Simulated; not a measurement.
# Os: response to strain, part 2 of 2

Aim: deform Os (equal xy, yz and zx engineering shear strains of -3 %) and compute stress, forces and field gradients with LAPW, PAW and all-electron datasets made for the crystal.

DFT PBEsol; a database cell (COD). «Crystal datasets» are all-electron PAW datasets made for this crystal.

### Step 5. All-electron PAW on datasets made for the crystal

input.yaml reads:

```yaml
crystal:
  lattice:
    - [-0.05835, 1.915825, 1.915825]
    - [1.915825, -0.05835, 1.915825]
    - [1.915825, 1.915825, -0.05835]
  atoms:
    - { symbol: Os, position: [0.0, 0.0, 0.0] }
kpoints:
  mp_grid: { grid: [14, 14, 14] }
scf:
  occupations: { method: fermi_dirac, width: 0.05 }
hamiltonian:
  xc: pbesol
  pseudopotentials: { kind: all_electron, datasets: crystal }
output:
  forces: true
  stress: true
  eigenvalues: true
  efg: { contact_densities: true }
```

Launch:

```console
$ dft run input.yaml --threads 1 --pin off --max-ram 3072MiB --backend cpu --events-out ev --progress --plain --runs-dir out
```

Log:

```text
hamiltonian.pseudopotentials.datasets: crystal makes datasets for this crystal and solves the spheres of its atoms anew in each pass: cutoff 300.0 eV, the density's 1200.0 eV; for an error of 0.50 meV an atom under PBE, 0.5 meV for the cell; an energy difference from a run of another recipe may be off by several times the error for the cell, under r2SCAN by more, where some 0.1 meV an atom stays at smaller errors; Os in spheres of 1.355 Å, 8 of its electrons in bands, 22 on its site; only band paths and densities of states list, in semicore columns, the levels of the semicore shells that are solved separately: 4f of Os, 5s of Os, 5p of Os
Os: output.efg is read without spin–orbit coupling, which moves field gradients at and beside such atoms by some per cent and up to a factor of two; PAW files take it under magnetization.noncollinear and magnetization.spin_orbit
Engine: dft
Pseudopotentials: kind: all_electron
Pseudopotential: Os, paw, valence charge 30, recommended cutoff 300 eV (normal), Koelling and Harmon's equation, gaussian nucleus
Functional definition: PBEsol
  exchange = pbesol_x
  correlation = pbesol_c
Crystal: 1 atoms, lattice volume = 14.706 Å³
Basis set: ecut = 300 eV, 169 PW (Γ), exchange–correlation on 32×32×32 points (8 copies of the dense FFT grid, shifted against one another)
Bands: 8, of which v1, the nominal top of the filled ones, is band 4 counted from 1 (3 counted from 0)
Symmetry: 12 space group operations
Space group: R-3m (ITA 166), of the structure as read, at distance tolerance 2.4e-5 Å
k-points: 288 of 2744
Non-local potential: Os, projectors of the file, l = 0: 1, l = 1: 1, l = 2: 2
PAW form: soft (Blöchl's): semilocal exchange-correlation on the pseudo side does not see the compensation charge
PAW one-centre angular grid: Os, 590 points (default); XC on its mesh's 1813 points in the sphere
Initial density: superposition of atomic densities (neutral atoms: chi_scale 0, normalization atom)
Initial wavefunctions: pseudopotential atomic-orbital guess
Functional: x = pbesol(κ = 0.804, μ = 0.12345679012345678), c = pbesol(β = 0.046)
iter 1 solved again at ethr=3.39e-2 eV; its pass at ethr=1.00e-1 eV (dr2=2.72e0 eV) is discarded
SCF iter   1: F=—  HF=-469293.054966 eV  |F-HF|=—  |Δ(HF+E_count)|=         —  Δρ=1.37e-1  dr2=2.80e0  ethr=3.39e-2  ⟨swp⟩=2.1  Hψ=14113  notcnv=0
preconditioner: auto → none  [metal: Δε(μ)=0.005 eV  Ē_g=11.438 eV  σ=0.050 eV  W_gap=0.03  n_scr=0 (ndim 8)  ℏωp=27.4 eV  f_vac=0.000  D(μ)=0.90/eV (n_scr^D=14)]
iter 2 solved again at ethr=7.67e-4 eV; its pass at ethr=3.39e-2 eV (dr2=6.14e-2 eV) is discarded
SCF iter   2: F=—  HF=-469292.268833 eV  |F-HF|=—  |Δ(HF+E_count)|=   7.86e-1  Δρ=2.15e-2  dr2=5.99e-2  ethr=7.67e-4  ⟨swp⟩=2.9  Hψ=9923  notcnv=0  defer=89
SCF iter   3: F=—  HF=-469292.225091 eV  |F-HF|=—  |Δ(HF+E_count)|=   4.37e-2  Δρ=5.19e-3  dr2=2.57e-3  ethr=7.49e-4  ⟨swp⟩=2.7  Hψ=4875  notcnv=0  defer=33
SCF iter   4: F=—  HF=-469292.219650 eV  |F-HF|=—  |Δ(HF+E_count)|=   5.44e-3  Δρ=5.83e-4  dr2=2.27e-5  ethr=3.21e-5  ⟨swp⟩=2.2  Hψ=5749  notcnv=0  defer=15
SCF iter   5: F=—  HF=-469292.220093 eV  |F-HF|=—  |Δ(HF+E_count)|=   4.43e-4  Δρ=1.86e-4  dr2=7.19e-7  ethr=2.83e-7  ⟨swp⟩=3.0  Hψ=6591  notcnv=0  defer=4
SCF iter   6: F=—  HF=-469292.220094 eV  |F-HF|=—  |Δ(HF+E_count)|=   7.92e-7  Δρ=5.50e-5  dr2=7.97e-8  ethr=8.98e-9  ⟨swp⟩=2.3  Hψ=3683  notcnv=0
SCF iter   7: F=-469292.220094 eV  HF=-469292.220094 eV  |F-HF|=6.40e-9  |Δ(HF+E_count)|=   9.66e-8  Δρ=8.96e-6  dr2=8.10e-9  ethr=9.96e-10  ⟨swp⟩=2.0  Hψ=3532  notcnv=0
SCF 1 converged in 7 iterations: F = -469292.220098 eV  dr2 = 8.10e-9
  Residual-converged pass: ⟨swp⟩=3.5  Hψ=4801  notcnv=0  max |occ|·‖R‖ = 3.7e-6 eV (tolerance 3.7e-6 eV)  dr2=7.92e-9  dr2_onsite=4.36e-9  max |Δocc| = 1.2e-10
SCF converged after 7 iterations
Free energy (F): -469292.220098 eV
Harris-Foulkes:  -469292.220098 eV  (|F-HF|=6.40e-9)
Internal energy: -469292.211769 eV  (E = F + TS)
E sigma→0 (E₀):  -469292.215934 eV
Entropy (-TS):   -0.008329 eV (-8.329 meV/atom)
Past the cutoff: the bands carry plane waves up to 1.75 times it, of which those up to 1.5 times it add -0.000346 eV an atom, each by itself; the spheres take 0.000179 eV an atom off the energy for waves past 1.75 times it
By the cutoff:   a pressure is off by up to 0.007 GPa (1.2 times the spheres' own share and the shells' term, over an atom's volume, and 0.004 GPa: a bound that held against runs at twice the plane waves)
Past the cutoffs: a stress includes 0.0025 GPa for waves and charges beyond them, in addition to the slope of what the spheres take
In the spheres:  the bands' charges fall short by 1.0e-6 e at most (sound up to 1e-3), those of shells solved beside the bands by 7.4e-8 e (sound up to 5e-4)
Fermi energy:    30.573204 eV
--- Per-component energies (eV) ---
  The terms above E_closure are by the made datasets' own strengths, without shells solved beside the bands.
--- Forces (eV/Å), atoms counted from 1 ---
  atom   1  Os     0.00000000     0.00000000    -0.00000000
  max |Σ_I F_I| component: 1.64e-32 eV/Å
--- Stress (GPa, compression-positive) ---
      -18.776961       7.677911       7.677911
        7.677911     -18.776961       7.677911
        7.677911       7.677911     -18.776961
  P = ⅓ Tr σ = -18.7770 GPa (-187.770 kbar)
  It holds what live shells' own plane waves past their cutoff add
--- PAW observables at the nuclei: V_zz in 10²¹ V/m², potentials from the cell's mean, atoms counted from 1 ---
  atom   1  Os V_zz =    -7.657338   η = 0.0000   by run symmetry: allowed
            electrostatic potential = -15465.225436 V   contact ρ = 10292924.668466 e/Å³
--- Band table (eV; the first three rows and the last of 288) ---
  k-point 0: bands = ["20.1677", "27.5160", "27.5160", "28.3195", "30.6902", "30.6902", "43.9674"]
  k-point 1: bands = ["20.3899", "27.4325", "27.5929", "28.3859", "30.6243", "30.6324", "44.3635"]
  k-point 2: bands = ["21.0153", "27.2016", "27.7641", "28.5824", "30.5195", "30.5517", "45.3690"]
  k-point 287: bands = ["23.3891", "27.5105", "27.5105", "30.8411", "33.0842", "33.0842", "39.6559"]
```

Wall time 12 s (1 thread of Arm Neoverse V2, shared host); peak memory 0.49 GiB.

Result: pressure -18.78 GPa; no gap; Vzz Os -7.66 (η = 0.00) (10²¹ V/m²).

### Step 6. Stress and forces compared

Stress (GPa, compression positive):

```tsv
method	xx	yy	zz	yz	xz	xy
LAPW	-18.78	-18.78	-18.78	7.68	7.68	7.68
PAW	-18.81	-18.81	-18.81	7.68	7.68	7.68
crystal datasets	-18.78	-18.78	-18.78	7.68	7.68	7.68
```

| method | pressure (GPa) | Vzz Os (10²¹ V/m²) | SCF cycles, all passes |
| --- | --- | --- | --- |
| LAPW | -18.78 | – | 8 |
| PAW | -18.81 | -7.58 | 6 |
| crystal datasets | -18.78 | -7.66 | 7 |

### Step 7. What came out

The summary covers parts 1 to 2.

```
                                 quantity                                                 value
                                 pressure  LAPW -18.78, PAW -18.81, crystal datasets -18.78 GPa
largest shear or deviatoric stress (LAPW)                                              7.68 GPa
```

The largest part of the stress beyond the pressure is 7.68 GPa in size. No run of the undeformed cell stands beside it, so the pressure holds what the given cell had before the change. PAW: stress within 0.03 GPa of LAPW. Crystal datasets: stress within 0.01 GPa of LAPW. Spin-orbit coupling is left out, though the cell holds Os; in elements this heavy it can shift bands and gaps by tenths of an eV.
